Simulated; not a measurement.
# Cu on Pd (Palladium) (111), part 4 of 4

The task, for Pd (Palladium): cut and relax a (111) slab, then find where and how strongly Cu adsorbs.

DFT RPBE, scalar-relativistic, plane waves, PAW.

## Step 6: Cu put at a bridge (Pd-Pd) site

input.yaml

```yaml
crystal:
  lattice:
    - [2.8139136283, 0.0, 0.0]
    - [-1.4069568142, 2.4369206862, 0.0]
    - [0.0, 0.0, 25.8926525696]
  atoms:
    - { symbol: Pd, position: [0.6666666667, 0.3333333333, 0.3282784557] }
    - { symbol: Pd, position: [0.3333333333, 0.6666666667, 0.4170121553] }
    - { symbol: Pd, position: [0.0, 0.0, 0.5050383973] }
    - { symbol: Pd, position: [0.6666666667, 0.3333333333, 0.593947275] }
    - { symbol: Cu, position: [0.1666666667, -0.1666666667, 0.6835479829] }
basis:
  ecutwfc: 420
kpoints:
  mp_grid: { grid: [12, 12, 1] }
hamiltonian:
  xc: rpbe
scf:
  occupations: { method: gaussian, width: 0.1 }
output:
  forces: true
  eigenvalues: true
  write_density: true
  write_potential: true
  elf: true
  volumetric_format: npy
relax:
  adjacent_minimum: "off"
  f_tol: 0.03
  max_steps: 70
  constraints: [{ sites: [0, 1] }]
efield:
  axis: 3
  dipole_correction: true
```

The run is started by

```sh
$ dft run input.yaml --threads 2 --pin off --max-ram 5120MiB --backend cpu --events-out ev --progress --plain --runs-dir out
```

What it wrote:

```text
[... 138 lines left out ...]
SCF 8 converged in 10 iterations: F = -34551.759255 eV  dr2 = 5.52e-8
relax step   8: F+E_penalty+E_count = -34551.75925541 eV  Δ(F+E_penalty+E_count) = -7.744e-4 eV  max|allowed force component| = 6.549e-3 eV/Å  Δτ_max = 0.0798 Å  (10 SCF iters, accepted)
WARN: The input density's exchange-correlation potential varies sharply where the density is thin. Do not read a vacuum level from v_tot or v_xc, or from such a field of the output density. On a cell that repeats whose density bears no net charge and no dipole along the vacuum's axis use v_es (v_loc + v_h of the components); under efield.dipole_correction with no amplitude use v_es + v_field, which holds any external_charges[].barrier, or the levels of the report's work_function block, which leave it out; under a non-zero efield.amplitude the vacuum is tilted and has no level; on a cell that repeats and bears such a dipole with no correction it is tilted too, and efield.dipole_correction with no amplitude gives each side of its ramp a level where efield: is served; in a cell that repeats whose density bears a net charge (total_charge, or a fill off its count) it is curved and has none; of a slab under crystal.periodic whose density bears no net charge use v_es, which has a level on each side, short of where the two are joined; of another it falls or rises all the way out and has none; of a slab beside external_charges read slab_vacuum_level instead, which it has where they leave it neutral. The grid or the basis barely resolves most such structure, and the values can differ between equally converged runs; as a rule a tighter scf.convergence.dr2_threshold does not remove it. Where the density itself ripples (under the LDA too) a higher basis.ecutwfc lessens it. The files hold the spikes' plane waves up to the density's cutoff. Files: v_tot and the like, and their columns of v_z.tsv (output.write_potential); v_xc and the like, and their columns of v_comp_z.tsv (output.write_potential_components); where files of the output density stand in their place, no point of their own thin density is over the threshold below, and this is of outcome.potential() and, of a run that writes arrays (npy), the arrays of these names. Measured: with its Gaussian average of σ = 0.25 Å subtracted twice, the exchange-correlation potential is over 0.1 eV at 23 of the grid points where the equally averaged density (valence and model cores) is under 1e-3 e/Å³, and 0.116 eV at the most among them, at an averaged density of 1.0e-7 e/Å³. See output.write_potential in the manual, Limitations
SCF converged after 10 iterations
Free energy (F): -34551.759255 eV
Harris-Foulkes:  -34551.759255 eV  (|F-HF|=3.87e-8)
Internal energy: -34551.712004 eV  (E = F + TS)
E sigma→0 (E₀):  -34551.735630 eV
Entropy (-TS):   -0.047252 eV (-9.450 meV/atom)
Fermi energy:    4.841536 eV
Dipole field:    D = 0.023042 V/Å  (p = 0.022609 e·Å, saw-weighted, corrected)
Work function:   Φ+ = 4.4694 eV   Φ− = 5.0661 eV
Levels:          The Fermi level and band energies are counted from a zero that moves with the ramp; work functions are not
--- Per-component energies (eV) ---
  E_band       = -2164.671539
  E_kinetic    = 2349.985120
  E_local      = -163852.846596  (includes V_loc(G=0)·N_el)
  E_nonlocal   = 1263.473347
  E_hartree    = 80405.194807
  E_xc         = -760.280712
  E_vxc        = -954.725617  (∫ρ·V_xc dr)
  E_paw        = -16707.314847  (= ΣΔE_a)
  E_vpaw       = -1780.878188  (= ΣTr[D̂ρ^β])
  E_aug_tail   = 0.001141  (compensation charges beyond the density's cutoff)
  E_efield     = 0.000260  (sawtooth field / dipole correction)
  E_vefield    = -0.025672  (∫n·V_field dr)
  E_ewald      = 62750.553102
  E_core_change = -0.477627  (= ΣΔE_core)
  E_smearing   = -0.047252  (= −TS)
  E_closure    = -0.000000  (closes the sum)
  Σ components = -34551.759255   (vs F -34551.759255, Δ=0.00e0)
--- Forces (eV/Å), atoms counted from 1 ---
  atom   1  Pd     0.00014780    -0.00008533    -0.02856023
  atom   2  Pd    -0.00088550     0.00051124     0.02561807
  atom   3  Pd     0.00254056    -0.00146679     0.00654871
  atom   4  Pd    -0.00072874     0.00042074    -0.00313375
  atom   5  Cu    -0.00106430     0.00061448    -0.00034661
  max |Σ_I F_I| component: 1.26e-4 eV/Å
--- Band table (eV; the first three rows and the last of 43) ---
  k-point 0: bands = ["-106.8403", "-79.0399", "-79.0330", "-79.0065", "-78.6889", "-64.1542", "-64.1542", "-64.1264", "-44.8578", "-44.7579", "-44.6506", "-44.6504", "-44.6374", "-44.6348", "-44.6347", "-44.6064", "-44.6064", "-44.3794", "-44.3794", "-44.2492", "-1.6683", "-0.9517", "-0.0052", "0.2826", "0.3990", "2.2573", "2.3311", "2.3311", "2.4266", "2.4272", "2.4548", "2.4922", "2.4926", "2.7367", "2.7369", "2.9046", "2.9049", "2.9480", "3.5279", "3.5288", "3.6773", "3.7722", "3.7725", "3.9761", "3.9778", "4.3886", "4.3907", "4.7486", "4.7489", "5.3796", "6.2525", "9.0906", "9.7688", "10.3187", "11.6062"]
[... 3 lines left out ...]
--- Relaxed structure (8 steps of the walk, 8 accepted, 0 SCFs on fresh bases) ---
  F+E_penalty+E_count = -34551.75925541 eV   max|allowed force component| = 6.549e-3 eV/Å
  atoms:
    - { symbol: Pd, position: [0.6666666667000001, 0.33333333330000003, 0.3282784557000001] }
    - { symbol: Pd, position: [0.3333333333, 0.6666666667, 0.4170121553000001] }
    - { symbol: Pd, position: [-0.00019527887975423193, 0.00019527887975423388, 0.5057591813907049] }
    - { symbol: Pd, position: [0.6670135904782694, 0.33298640952173086, 0.5955493848328218] }
    - { symbol: Cu, position: [0.33392360796825815, -0.33392360796825826, 0.675958909067362] }
```

Run time: 3.9 min. Hardware: 2 threads of Arm Neoverse V2, shared host; peak memory 0.63 GiB.

The relaxation lowered the energy by 0.138 eV over 8 steps; the largest move was 0.84 Å.

This gives work function 4.47 eV (top face), 5.07 eV (bottom face); dipole along +c 0.023 e·Å per cell.

Density in a lattice plane of the grid's cell (edges 2.81 and 25.89 Å, at 0.666 of the third edge), which holds Pd and Cu.

Ten even steps from ' ' (0.00 e/Å³) to '@' (9.52 e/Å³):
```
            
            
            
            
            
  ..--..    
  ..--..    
          ..
            
          ..
    ..      
  ++@@++    
            
            
            
            
            
            
            
            
```
Columns run along the first of these edges and rows up along the second, over one cell in 6 and 20 even steps from the bottom left corner. Atoms in the plane (fractional): Pd at (0.33, 0.42), Cu at (0.33, 0.68).

ELF in the same plane.

Ten even steps from '0' (0.00) to '9' (0.54):
```
000000
000000
000000
000000
111111
234324
334334
533357
322233
533358
356533
499943
434345
333334
000000
000000
000000
000000
000000
000000
```
Columns run along the first of these edges and rows up along the second, over one cell in 6 and 20 even steps from the bottom left corner. Atoms in the plane (fractional): Pd at (0.33, 0.42), Cu at (0.33, 0.68).

Both are smooth fields of the valence electrons: close to the nuclei they are not physical.

## Step 7: Cu at the hollow (nearest Pd) site

input.yaml: that of step 6 with these lines changed.

```diff
@@ -10,3 +10,3 @@
     - { symbol: Pd, position: [0.6666666667, 0.3333333333, 0.593947275] }
-    - { symbol: Cu, position: [0.1666666667, -0.1666666667, 0.6835479829] }
+    - { symbol: Cu, position: [0.3333333333, 0.6666666667, 0.6781410436] }
 basis:
```

The run is started by

```sh
$ dft run input.yaml --threads 2 --pin off --max-ram 5120MiB --backend cpu --events-out ev --progress --plain --runs-dir out
```

What it wrote:

```text
[... 73 lines left out ...]
SCF 3 converged in 12 iterations: F = -34551.759254 eV  dr2 = 3.37e-10
relax step   3: F+E_penalty+E_count = -34551.75925421 eV  Δ(F+E_penalty+E_count) = -3.432e-4 eV  max|allowed force component| = 3.387e-3 eV/Å  Δτ_max = 0.0252 Å  (12 SCF iters, accepted)
SCF converged after 12 iterations
Free energy (F): -34551.759254 eV
Harris-Foulkes:  -34551.759254 eV  (|F-HF|=2.24e-9)
Internal energy: -34551.711997 eV  (E = F + TS)
E sigma→0 (E₀):  -34551.735625 eV
Entropy (-TS):   -0.047258 eV (-9.452 meV/atom)
Fermi energy:    4.840149 eV
Dipole field:    D = 0.023146 V/Å  (p = 0.022711 e·Å, saw-weighted, corrected)
Work function:   Φ+ = 4.4684 eV   Φ− = 5.0677 eV
Levels:          The Fermi level and band energies are counted from a zero that moves with the ramp; work functions are not
--- Per-component energies (eV) ---
  E_band       = -2164.877227
  E_kinetic    = 2350.011616
  E_local      = -163948.071492  (includes V_loc(G=0)·N_el)
  E_nonlocal   = 1263.462358
  E_hartree    = 80452.752736
  E_xc         = -760.295608
  E_vxc        = -954.746831  (∫ρ·V_xc dr)
  E_paw        = -16707.308877  (= ΣΔE_a)
  E_vpaw       = -1780.868211  (= ΣTr[D̂ρ^β])
  E_aug_tail   = 0.001142  (compensation charges beyond the density's cutoff)
  E_efield     = 0.000263  (sawtooth field / dipole correction)
  E_vefield    = -0.170423  (∫n·V_field dr)
  E_ewald      = 62798.213493
  E_core_change = -0.477627  (= ΣΔE_core)
  E_smearing   = -0.047258  (= −TS)
  E_closure    = 0.000000  (closes the sum)
  Σ components = -34551.759254   (vs F -34551.759254, Δ=0.00e0)
--- Forces (eV/Å), atoms counted from 1 ---
  atom   1  Pd    -0.00000000     0.00000000    -0.02855792
  atom   2  Pd     0.00000000     0.00000000     0.02411777
  atom   3  Pd     0.00000000     0.00000000    -0.00136607
  atom   4  Pd     0.00000000    -0.00000000     0.00242499
  atom   5  Cu     0.00000000    -0.00000000     0.00338718
  max |Σ_I F_I| component: 5.95e-6 eV/Å
--- Band table (eV; the first three rows and the last of 19) ---
  k-point 0: bands = ["-106.8420", "-79.0425", "-79.0351", "-79.0092", "-78.6904", "-64.1558", "-64.1558", "-64.1282", "-44.8611", "-44.7607", "-44.6531", "-44.6531", "-44.6402", "-44.6366", "-44.6366", "-44.6087", "-44.6087", "-44.3809", "-44.3809", "-44.2507", "-1.6727", "-0.9536", "-0.0082", "0.2799", "0.3964", "2.2561", "2.3274", "2.3274", "2.4232", "2.4232", "2.4534", "2.4903", "2.4903", "2.7351", "2.7351", "2.9027", "2.9027", "2.9466", "3.5266", "3.5266", "3.6764", "3.7699", "3.7699", "3.9742", "3.9742", "4.3884", "4.3884", "4.7475", "4.7475", "5.3793", "6.2521", "9.0899", "9.7685", "10.3210", "11.6047"]
[... 3 lines left out ...]
--- Relaxed structure (3 steps of the walk, 3 accepted, 0 SCFs on fresh bases) ---
  F+E_penalty+E_count = -34551.75925421 eV   max|allowed force component| = 3.387e-3 eV/Å
  atoms:
    - { symbol: Pd, position: [0.6666666666666666, 0.3333333333333333, 0.3282784557000001] }
    - { symbol: Pd, position: [0.33333333333333337, 0.6666666666666666, 0.4170121553000001] }
    - { symbol: Pd, position: [7.227739607759313e-19, -8.556861751954744e-30, 0.5057458973697645] }
    - { symbol: Pd, position: [0.6666666666666666, 0.3333333333333333, 0.5954440418176301] }
    - { symbol: Cu, position: [0.33333333333333337, 0.6666666666666666, 0.6758252429773393] }
```

Wall time 40 s (2 threads of Arm Neoverse V2, shared host); peak memory 0.5 GiB.

The relaxation lowered the energy by 0.021 eV over 3 steps; the largest move was 0.06 Å.

Read from this run: work function 4.47 eV (top face), 5.07 eV (bottom face); dipole along +c 0.023 e·Å per cell.

Density in a lattice plane of the grid's cell (edges 2.81 and 25.89 Å, at 0.667 of the third edge), which holds Pd and Cu.

Values in e/Å³, 12 rows by 6 columns:
```
 0.00  0.00  0.00  0.00  0.00  0.00
 0.00  0.00  0.00  0.00  0.00  0.00
 0.01  0.01  0.01  0.01  0.01  0.01
 0.39  7.99 41.79  8.03  0.39  0.18
 0.69  0.26  0.17  0.26  0.68  1.22
 0.84  0.29  0.20  0.29  0.83  1.63
 0.86  8.65 13.77  8.67  0.87  0.27
 0.82  0.29  0.20  0.29  0.82  1.58
 0.01  0.01  0.01  0.01  0.01  0.01
 0.00  0.00  0.00  0.00  0.00  0.00
 0.00  0.00  0.00  0.00  0.00  0.00
 0.00  0.00  0.00  0.00  0.00  0.00
```
Columns run along the first of these edges and rows up along the second, over one cell in 6 and 12 even steps from the bottom left corner. Atoms in the plane (fractional): Pd at (0.33, 0.42), Cu at (0.33, 0.68).

ELF in the same plane.

Ten even steps from '0' (0.00) to '9' (0.54):
```
000000
000000
000000
000000
111111
234324
334334
533357
322233
533358
356533
499943
434345
333334
000000
000000
000000
000000
000000
000000
```
Columns run along the first of these edges and rows up along the second, over one cell in 6 and 20 even steps from the bottom left corner. Atoms in the plane (fractional): Pd at (0.33, 0.42), Cu at (0.33, 0.68).

Both are smooth fields of the valence electrons: close to the nuclei they are not physical.

## Step 8: Adsorption of Cu: the sites compared

No run of the free adsorbate is at hand at this level, so energies count from the lowest end. Places are fractions of a and b; there is one adsorbate per 6.9 Å². Heights count from the highest slab atom, and bonded means within 1.25 times the sum of covalent radii.

| start | ends at | energy over the lowest (eV) | height (Å) | shortest contact (Å) | Δφ, top (eV) | Δ dipole (e·Å) |
| --- | --- | --- | --- | --- | --- | --- |
| top (Pd) at (0.67, 0.33) | (0.67, 0.33), 1 bonded | 0.44 | 2.50 | Cu–Pd 2.50 | -0.84 | +0.030 |
| hollow (nearest Pd) at (0.00, 0.00) | (0.00, 0.00), 3 bonded | 0.02 | 2.10 | Cu–Pd 2.65 | -0.59 | +0.022 |
| bridge (Pd-Pd) at (0.17, 0.83) | (0.33, 0.67), 3 bonded | 0.00 | 2.08 | Cu–Pd 2.64 | -0.61 | +0.023 |
| hollow (nearest Pd) at (0.33, 0.67) | (0.33, 0.67), 3 bonded | 0.00 | 2.08 | Cu–Pd 2.64 | -0.61 | +0.023 |

## Step 9: Results

This closing draws on all 4 parts.

```
                 quantity                                                 value
clean slab: work function                                               5.07 eV
           Cu: lowest end  from the bridge (Pd-Pd) start, 3 bonded, 2.08 Å high
```

In words: On the way to the lowest end the anchoring atom slid 0.8 Å from where it was put. It lowers the work function by 0.61 eV, as a dipole layer with its positive end outwards does. A start on a symmetric site keeps its symmetry, so an end may be a saddle point and not a minimum.
